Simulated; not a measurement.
# Na2LiPdF6: bonding charge in real space, part 2 of 3

For Na2LiPdF6 at its listed geometry, this session asks how the density differs from that of free atoms, which states sit where, how charge passes between sublattices and how the density follows a moved atom.

DFT r2SCAN, scalar-relativistic, plane waves, PAW.

### Step 4. Densities by energy window

The windows are set from the levels of the base run, in eV from its Fermi level.

input.yaml

```yaml
crystal:
  lattice:
    - [0.0, 4.022033, 4.022033]
    - [4.022033, 0.0, 4.022033]
    - [4.022033, 4.022033, 0.0]
  atoms:
    - { symbol: Na, position: [0.25, 0.25, 0.25] }
    - { symbol: Na, position: [0.75, 0.75, 0.75] }
    - { symbol: Li, position: [0.5, 0.5, 0.5], spin: 0.01 }
    - { symbol: Pd, position: [0.0, 0.0, 0.0], spin: 0.69 }
    - { symbol: F, position: [0.253328, 0.253328, 0.746672], spin: 0.04 }
    - { symbol: F, position: [0.253328, 0.746672, 0.746672], spin: 0.04 }
    - { symbol: F, position: [0.746672, 0.746672, 0.253328], spin: 0.04 }
    - { symbol: F, position: [0.253328, 0.746672, 0.253328], spin: 0.04 }
    - { symbol: F, position: [0.746672, 0.253328, 0.746672], spin: 0.04 }
    - { symbol: F, position: [0.746672, 0.253328, 0.253328], spin: 0.04 }
magnetization:
  spin_polarized: true
basis:
  ecutwfc: 500
  fft_grid_basis: typed
kpoints:
  mp_grid: { grid: [6, 6, 6] }
hamiltonian:
  xc: r2scan
scf:
  occupations: { method: gaussian, width: 0.05 }
  n_extra_bands: 12
output:
  forces: true
  stress: false
  eigenvalues: true
  bader: false
  write_density: false
  volumetric_format: npy
  populations: true
  band_densities:
    - { e_range: [-0.25, 0.25] }
    - { e_range: [-1.2, 0.0] }
    - { e_range: [0.0, 1.2] }
    - { e_range: [0.93, 1.49] }
    - { e_range: [-2.21, -1.44] }
    - { e_range: [-7.01, -2.87] }
  dos:
    e_range: [-30, 8]
    de: 0.02
    method: { smearing: { sigma: 0.03, scheme: gaussian } }
    projected: { site_lists: { F: [F], Li: [Li], Na: [Na], Pd: [Pd] } }
checkpoint:
  read: start.run
  write: ck
  compress: false
  write_wavefunctions: false
  write_every: 100000
```

Run with:

```sh
$ dft run input.yaml --threads 2 --pin off --max-ram 4096MiB --backend cpu --events-out ev --progress --plain --runs-dir out
```

The log of the run:

```text
Warning: checkpoint.read: spin seed differs: saved c546335462f5…, current eb0dcf547e5a…; the loaded state replaces the seed-built initial guess (but the starting_ns of a DFT+U solve that opens without the state's occupation matrices), so the run may converge into the producing seed's basin, or, where the symmetry group that follows from this deck's starting moments and starting_ns does not hold the saved magnetisation, lose that magnetisation at its first build. Where atoms have moved since the state was saved, this difference can also decide whether moments are moved with them. A self-consistent run of this deck without the state starts from its starting moments and, under a DFT+U term, its starting_ns
Warning: RAYON_NUM_THREADS=2 ignored (pool sized by the plan → 2); use --threads N
scf.n_extra_bands = 12 over 41 filled bands (N_el = 81.0): the run solves 53 bands
Engine: dft, aarch64-unknown-linux-gnu
Pseudopotentials: kind: paw
Pseudopotential: Na, paw, valence charge 9, recommended cutoff 500 eV (meta_gga), Na.paw
Pseudopotential: Li, paw, valence charge 3, recommended cutoff 500 eV (meta_gga), Li.paw
Pseudopotential: Pd, paw, valence charge 18, recommended cutoff 500 eV (meta_gga), Pd.paw
Pseudopotential: F, paw, valence charge 7, recommended cutoff 500 eV (meta_gga), F.paw
Functional definition: r2SCAN
  parameter k0 = 0.174
  parameter k1 = 0.065
  parameter a1 = 4.9479
  exchange = r2scan_x(k0 = k0, k1 = k1, a1 = a1)
  correlation = r2scan_c
Crystal: 10 atoms, lattice volume = 130.127 Å³
Basis set: ecut = 500 eV, 3287 PW (Γ), exchange–correlation on 180×180×180 points (64 copies of the dense FFT grid, shifted against one another)
Bands: 53, of which v1, the nominal top of the filled ones, is band 41 counted from 1 (40 counted from 0)
Symmetry: 48 space group operations
Space group: Fm-3m (ITA 225), of the structure as read, at distance tolerance 5.1e-5 Å
Magnetic group: BNS 225.116 (UNI 1618), of the structure as read, at distance tolerance 5.1e-5 Å
k-points: 16 of 216
Non-local potential: Na, projectors of the file, l = 0: 3, l = 1: 2, l = 2: 1
Non-local potential: Li, projectors of the file, l = 0: 3, l = 1: 2, l = 2: 1
Non-local potential: Pd, projectors of the file, l = 0: 2, l = 1: 2, l = 2: 2, l = 3: 1
Non-local potential: F, projectors of the file, l = 0: 2, l = 1: 2, l = 2: 1
PAW form: soft (Blöchl's): semilocal exchange-correlation on the pseudo side does not see the compensation charge
PAW frozen core: Na, regenerated for the run's functional (the file was generated under x = pbe(κ = 0.804, μ = 0.2195149727645171), c = pbe(β = 0.06672455060314922))
PAW frozen core: Pd, regenerated for the run's functional (the file was generated under x = pbe(κ = 0.804, μ = 0.2195149727645171), c = pbe(β = 0.06672455060314922))
PAW frozen core: F, regenerated for the run's functional (the file was generated under x = pbe(κ = 0.804, μ = 0.2195149727645171), c = pbe(β = 0.06672455060314922))
PAW one-centre angular grid: Na, 302 points (default); XC on 339 of its mesh's 2595 points in the sphere
PAW one-centre angular grid: Li, 302 points (default); XC on 327 of its mesh's 2665 points in the sphere
PAW one-centre angular grid: Pd, 590 points (default); XC on 160 Gauss nodes
PAW one-centre angular grid: F, 302 points (default); XC on 160 Gauss nodes
Initial density: read from a saved state, or passed on in memory by an earlier SCF of this step, an earlier step, the calling program or the single point that the run made first
Stability of the state it starts from, as read at its close in the collinear treatment: not read, because the mixer in use, unlike msr1, does not test its closes by its own steps (another_mixer); its run was given moments
Starting moments: Σ|m| = 0.94 μB on 8 of 10 sites; this step starts from the density that it was given
Initial wavefunctions: pseudopotential atomic-orbital guess
Functional: x = r2scan, c = r2scan; τ floored in thin density (d = 2e-4 eV/Å³)
iter 1 solved again at ethr=8.34e-8 eV; its pass at ethr=3.10e-3 eV (dr2=6.76e-5 eV) is discarded
SCF iter   1: F=—  HF=-15032.703318 eV  |F-HF|=—  |Δ(HF+E_count)|=         —  Δρ=3.09e-6 (↑2.94e-6 ↓3.09e-6)  dr2=2.78e-8  dr2_τ=6.97e-10  dr2_m=6.13e-10  M=1.000 μB ∫|m|=1.065 μB  β_m=1.20  ethr=8.34e-8  ⟨swp⟩=3.0  Hψ=11437  notcnv=0
preconditioner: auto → none  [metal: Δε(μ)=0.030 eV  Ē_g=20.469 eV  σ=0.050 eV  W_gap=0.32  n_scr=26 (ndim 8)  ℏωp=26.6 eV  f_vac=0.190  D(μ)=5.79/eV (n_scr^D=58)]
SCF iter   2: F=-15032.703318 eV  HF=-15032.703318 eV  |F-HF|=2.15e-8  |Δ(HF+E_count)|=   7.30e-9  Δρ=1.96e-6 (↑1.92e-6 ↓1.96e-6)  dr2=1.17e-8  dr2_τ=3.54e-10  dr2_m=4.40e-11  M=1.000 μB ∫|m|=1.065 μB  ethr=3.44e-11  ⟨swp⟩=7.0  Hψ=6593  notcnv=0
SCF 1 converged in 2 iterations: F = -15032.703318 eV  dr2 = 1.17e-8
this state was not tested for a lower state beside it, because the mixer in use, unlike msr1, does not test its closes by its own steps (another_mixer; see scf.mixing.algorithm and scf.lower_state_search)
SCF converged after 2 iterations
Magnetization: 1.0000 μB (41.0000 up, 40.0000 down)
Absolute magnetization: 1.0664 μB (∫|ρ↑−ρ↓|, with the PAW one-centre terms)
Spin contamination: 0.0122 ħ² per cell (⟨S²⟩ above its minimum at these occupations)
Per-site moments (μB) at R_I (Å): [(-0.0002818681240492301, 1.1732047807468104), (-0.00028186812404908015, 1.1732047807468104), (0.006653361089295419, 0.8185014124451999), (0.6898013919432121, 0.8405872000548), (0.03704087156526815, 0.8185014124452001), (0.03704087156526814, 0.8185014124451999), (0.03704087156526822, 0.8185014124451999), (0.037040871565268224, 0.8185014124452001), (0.037040871565268106, 0.8185014124451999), (0.037040871565268065, 0.8185014124452001)]
Free energy (F): -15032.703318 eV
Harris-Foulkes:  -15032.703318 eV  (|F-HF|=2.15e-8)
Internal energy: -15032.696076 eV  (E = F + TS)
E sigma→0 (E₀):  -15032.699697 eV
Entropy (-TS):   -0.007243 eV (-0.724 meV/atom)
Fermi energy:    3.797881 eV
--- Per-component energies (eV) ---
  E_band       = -1227.606991
  E_kinetic    = 2015.078463
  E_local      = -9179.401113  (includes V_loc(G=0)·N_el)
  E_nonlocal   = 854.019259
  E_hartree    = 3467.247287
  E_xc         = -717.482380
  E_vxc        = -1052.826040  (∫ρ·V_xc dr)
  E_paw        = -5543.679792  (= ΣΔE_a)
  E_vpaw       = -879.075799  (= ΣTr[D̂ρ^β])
  E_aug_tail   = 0.006544  (compensation charges beyond the density's cutoff)
  E_vtau       = 80.096806  (kinetic-family band-sum trace: ∫τ·v_τ [+ j·A + Jᵃ·Aᵃ] dr)
  E_ewald      = -5927.791374
  E_core_change = -0.692970  (= ΣΔE_core)
  E_smearing   = -0.007243  (= −TS)
  E_closure    = -0.000000  (closes the sum)
  Σ components = -15032.703318   (vs F -15032.703318, Δ=0.00e0)
--- Forces (eV/Å), atoms counted from 1 ---
  atom   1  Na    -0.00000000     0.00000000    -0.00000000
  atom   2  Na    -0.00000000    -0.00000000    -0.00000000
  atom   3  Li     0.00000000     0.00000000     0.00000000
  atom   4  Pd     0.00000000     0.00000000    -0.00000000
  atom   5  F     -0.00000000    -0.00000000    -0.31012179
  atom   6  F      0.31012179    -0.00000000     0.00000000
  atom   7  F     -0.00000000     0.00000000     0.31012179
  atom   8  F     -0.00000000    -0.31012179    -0.00000000
  atom   9  F      0.00000000     0.31012179     0.00000000
  atom  10  F     -0.31012179     0.00000000     0.00000000
  max |Σ_I F_I| component: 1.67e-16 eV/Å
--- Band table (eV; the first three rows and the last of 32) ---
  k-point 0 ↑: bands = ["-84.6933", "-49.5306", "-49.5306", "-49.5306", "-49.3181", "-49.3176", "-40.8266", "-20.3619", "-19.9119", "-19.9119", "-19.9119", "-19.8655", "-19.8655", "-19.7199", "-19.7199", "-19.7199", "-19.7136", "-19.7136", "-19.7136", "-2.5946", "-2.5757", "-2.5757", "-1.9226", "-1.9226", "-1.9226", "-1.4917", "-1.4917", "-1.4917", "0.2723", "0.2723", "0.2723", "0.3987", "0.3987", "0.3987", "0.8523", "0.8523", "0.8523", "1.6320", "1.6320", "1.6320", "4.0223", "4.0223", "7.7257", "12.2532", "14.5405", "14.5405", "14.5405", "14.9113", "14.9113", "14.9113", "14.9608", "15.3475", "15.3475"]
  k-point 1 ↑: bands = ["-84.6933", "-49.5306", "-49.5306", "-49.5306", "-49.3181", "-49.3177", "-40.8266", "-20.3417", "-19.9609", "-19.9372", "-19.9372", "-19.8542", "-19.8542", "-19.7132", "-19.7132", "-19.7062", "-19.7058", "-19.7058", "-19.6992", "-2.6795", "-2.6795", "-2.5138", "-1.9034", "-1.8573", "-1.8573", "-1.5015", "-1.2947", "-1.2947", "0.1333", "0.1333", "0.1645", "0.3092", "0.3869", "0.3869", "0.7783", "0.7783", "0.8115", "1.6806", "1.7083", "1.7083", "3.9545", "3.9545", "8.0364", "12.1723", "13.5133", "14.2293", "14.2293", "14.9580", "15.0208", "15.0208", "15.6023", "15.6023", "16.3853"]
  k-point 2 ↑: bands = ["-84.6933", "-49.5306", "-49.5306", "-49.5306", "-49.3180", "-49.3177", "-40.8266", "-20.2850", "-20.0595", "-19.9697", "-19.9697", "-19.8487", "-19.8487", "-19.7026", "-19.7026", "-19.6892", "-19.6885", "-19.6885", "-19.6754", "-2.8347", "-2.8347", "-2.3549", "-1.7994", "-1.6886", "-1.6886", "-1.5261", "-0.9320", "-0.9320", "-0.3160", "-0.1580", "-0.1580", "0.3877", "0.3877", "0.4116", "0.5943", "0.5943", "0.7018", "1.7406", "1.8252", "1.8252", "3.8233", "3.8233", "8.8592", "11.2864", "13.4992", "14.0376", "14.0376", "14.6320", "14.6320", "14.9572", "16.6828", "16.6828", "16.9571"]
  k-point 15 ↓: bands = ["-83.6603", "-49.3180", "-49.3179", "-48.4923", "-48.4923", "-48.4922", "-40.8118", "-20.1446", "-20.0425", "-19.9045", "-19.8645", "-19.8307", "-19.7593", "-19.7125", "-19.7120", "-19.6822", "-19.6421", "-19.6401", "-19.6200", "-2.5455", "-2.1416", "-1.7753", "-1.6321", "-1.4559", "-1.1851", "-1.0111", "-0.8292", "-0.8207", "-0.3608", "-0.1790", "-0.0514", "0.0152", "0.0508", "0.2476", "0.2893", "0.4534", "0.7757", "2.0198", "2.2356", "2.3310", "4.8499", "5.1516", "10.7877", "11.1469", "11.4496", "12.3212", "13.9778", "15.3967", "15.5764", "17.0559", "17.3517", "17.4440", "17.8556"]
--- Löwdin populations: 10 sites ---
  site symbol       q [e]    m [muB]
     0     Na      8.2047    -0.0009
     1     Na      8.2047    -0.0009
     2     Li      2.2212     0.0040
     3     Pd     16.1225     0.7214
     4      F      7.6464     0.0432
     5      F      7.6464     0.0432
     6      F      7.6464     0.0432
     7      F      7.6464     0.0432
     8      F      7.6464     0.0432
     9      F      7.6464     0.0432
  spilling = 0.004546 (of n_electrons = 81.000000)
--- Band densities, each state counted as filled ---
  window                                       electrons  max residual (eV)  cut levels
  e_range: [-0.25, 0.25]             1.875000 + 0.000000             4.0e-4           0
  e_range: [-1.2, 0]                 0.967593 + 0.000000             5.4e-6           0
  e_range: [0, 1.2]                  1.032407 + 0.708333             4.0e-4           0
  e_range: [0.93, 1.49]              0.000000 + 2.000000             2.8e-4           0
  e_range: [-2.21, -1.44]            3.000000 + 3.000000             4.1e-6           0
  e_range: [-7.01, -2.87]          18.000000 + 18.000000             4.5e-6           0
```

Wall time 8.9 s (2 threads of Arm Neoverse V2, shared host); peak memory 0.93 GiB.

```
window (eV from the Fermi level)                                 what it holds  electrons a cell         main Löwdin character
                 −7.0 to −2.9 eV                     a separate group of bands             36.00  F 2p (90 %) and Pd 4d (10 %)
                 −2.2 to −1.4 eV                     a separate group of bands              6.00  Pd 4d (60 %) and F 2p (40 %)
                  −1.2 to 0.0 eV  the filled states just under the Fermi level              0.97  Pd 4d (55 %) and F 2p (45 %)
               −0.25 to +0.25 eV                 the states at the Fermi level              1.88  Pd 4d (50 %) and F 2p (45 %)
                  0.0 to +1.2 eV    the empty states just over the Fermi level              1.74  Pd 4d (55 %) and F 2p (40 %)
                 +0.9 to +1.5 eV                     a separate group of bands              2.00  Pd 4d (65 %) and F 2p (35 %)
```

Density of the states at the Fermi level, scaled to one electron a cell, in a lattice plane of the grid's cell (edges 5.69 and 5.69 Å, at 0.250 of the third edge), which holds Na and F.

Ten even steps from ' ' (-2.72 × 10⁻³ per Å³) to '@' (196.29 × 10⁻³ per Å³):
```
                                                
                                                
        ::::                      ..::          
      ..**%%::                    ::%%++..      
        --%%##==::              ::==##%%--      
          ..::====..            ..====..::..    
                ....              ....          
                                                
                                                
                                                
                                                
                                                
                                ::--..          
                                ..++==          
                                  --##==        
                                  ::%%@@--      
                                    ::--::      
                                                
                                                
                                                
```
Columns run along the first of these edges and rows up along the second, over one cell in 24 and 20 even steps from the bottom left corner. Atoms in the plane (fractional): Na at (0.25, 0.25), F at (0.25, 0.75), F at (0.75, 0.75), F at (0.75, 0.25).

Projected on a minimal set of atomic orbitals (Löwdin), they are Pd 4d (50 %) and F 2p (45 %). In space (atomic cells sized by Bader volumes) the density divides as Pd about 50 %, F about 45 %, Li little and Na little. Its net spin polarisation is +100 % (up less down). The states are tightly held on the atoms.

### Step 5. The crystal without its Li atoms

The atoms left keep their places in the same cell.

input.yaml

```yaml
crystal:
  lattice:
    - [0.0, 4.022033, 4.022033]
    - [4.022033, 0.0, 4.022033]
    - [4.022033, 4.022033, 0.0]
  atoms:
    - { symbol: Na, position: [0.25, 0.25, 0.25] }
    - { symbol: Na, position: [0.75, 0.75, 0.75] }
    - { symbol: Pd, position: [0.0, 0.0, 0.0], spin: 0.69 }
    - { symbol: F, position: [0.253328, 0.253328, 0.746672], spin: 1.0 }
    - { symbol: F, position: [0.253328, 0.746672, 0.746672], spin: 1.0 }
    - { symbol: F, position: [0.746672, 0.746672, 0.253328], spin: 1.0 }
    - { symbol: F, position: [0.253328, 0.746672, 0.253328], spin: 1.0 }
    - { symbol: F, position: [0.746672, 0.253328, 0.746672], spin: 1.0 }
    - { symbol: F, position: [0.746672, 0.253328, 0.253328], spin: 1.0 }
magnetization:
  spin_polarized: true
basis:
  ecutwfc: 500
  fft_grid_basis: typed
kpoints:
  mp_grid: { grid: [6, 6, 6] }
hamiltonian:
  xc: r2scan
scf:
  occupations: { method: gaussian, width: 0.1 }
output:
  forces: true
  stress: true
  eigenvalues: true
  bader: true
  write_density: true
  volumetric_format: npy
  populations: true
```

Run with:

```sh
$ dft run input.yaml --threads 2 --pin off --max-ram 4096MiB --backend cpu --events-out ev --progress --plain --runs-dir out
```

The log of the run, cut to the lines that bear on the results:

```text
Warning: RAYON_NUM_THREADS=2 ignored (pool sized by the plan → 2); use --threads N
[...]
Pseudopotentials: kind: paw
Pseudopotential: Na, paw, valence charge 9, recommended cutoff 500 eV (meta_gga), Na.paw
Pseudopotential: Pd, paw, valence charge 18, recommended cutoff 500 eV (meta_gga), Pd.paw
Pseudopotential: F, paw, valence charge 7, recommended cutoff 500 eV (meta_gga), F.paw
Functional definition: r2SCAN
[...]
Crystal: 9 atoms, lattice volume = 130.127 Å³
[...]
WARN: the starting moments were not kept: the SCF closed with an absolute magnetisation of 2.5e-6 μB, where they sum to 6.69 μB in size (7 sites). That is at most 0.1 of that sum. Measured as dr2_m measures the in/out step, that magnetisation stands 1.0e-12 eV from none, at or under the [...]
     6      F      7.5405     0.0000
     7      F      7.5405     0.0000
     8      F      7.5405     0.0000
  spilling = 0.004753 (of n_electrons = 78.000000)
--- Bader charges: 9 sites ---
  site symbol  charge [e]  shift [e]    m [muB]
     0     Na      0.9415     0.0000     0.0000
     1     Na      0.9415     0.0000     0.0000
     2     Pd      1.6779     0.0018     0.0000
     3      F     -0.5935     0.0003     0.0000
     4      F     -0.5935     0.0003     0.0000
     5      F     -0.5935     0.0003     0.0000
     6      F     -0.5935     0.0003     0.0000
     7      F     -0.5935     0.0003     0.0000
     8      F     -0.5935     0.0003     0.0000
  estimated error of the sums over rays = 1.5e-4 e
```

Run time: 45 s. Hardware: 2 threads of Arm Neoverse V2, shared host; peak memory 0.94 GiB.

### Step 6. The Li sublattice alone

The atoms left keep their places in the same cell.

input.yaml

```yaml
crystal:
  lattice:
    - [0.0, 4.022033, 4.022033]
    - [4.022033, 0.0, 4.022033]
    - [4.022033, 4.022033, 0.0]
  atoms:
    - { symbol: Li, position: [0.5, 0.5, 0.5] }
basis:
  ecutwfc: 500
  fft_grid_basis: typed
kpoints:
  mp_grid: { grid: [6, 6, 6] }
hamiltonian:
  xc: r2scan
scf:
  occupations: { method: gaussian, width: 0.1 }
output:
  forces: true
  stress: true
  eigenvalues: true
  bader: true
  write_density: true
  volumetric_format: npy
```

Run with:

```sh
$ dft run input.yaml --threads 2 --pin off --max-ram 4096MiB --backend cpu --events-out ev --progress --plain --runs-dir out
```

The log of the run, cut to the lines that bear on the results:

```text
Warning: RAYON_NUM_THREADS=2 ignored (pool sized by the plan → 2); use --threads N
[...]
Pseudopotentials: kind: paw
Pseudopotential: Li, paw, valence charge 3, recommended cutoff 500 eV (meta_gga), Li.paw
Functional definition: r2SCAN
[...]
Crystal: 1 atoms, lattice volume = 130.127 Å³
Basis set: ecut = 500 eV, 3287 PW (Γ), exchange–correlation on 180×180×180 points (64 copies of the dense FFT grid, shifted against one another)
[...]
--- Stress (GPa, compression-positive) ---
       -1.044529       0.000000       0.000000
       -0.000000      -1.044529       0.000000
       -0.000000      -0.000000      -1.044529
  P = ⅓ Tr σ = -1.0445 GPa (-10.445 kbar)
--- Band table (eV; the first three rows and the last of 16) ---
  k-point 0: bands = ["-53.0453", "-3.3008", "2.6009", "2.6009", "2.6009", "4.8604"]
[...]
--- Bader charges: 1 site ---
  site symbol  charge [e]  shift [e]
     0     Li      0.0000     0.0000
  estimated error of the sums over rays = 2.0e-7 e
```

Wall time 2.2 s (2 threads of Arm Neoverse V2, shared host); peak memory 0.33 GiB.

(Continued in part 3 of 3.)
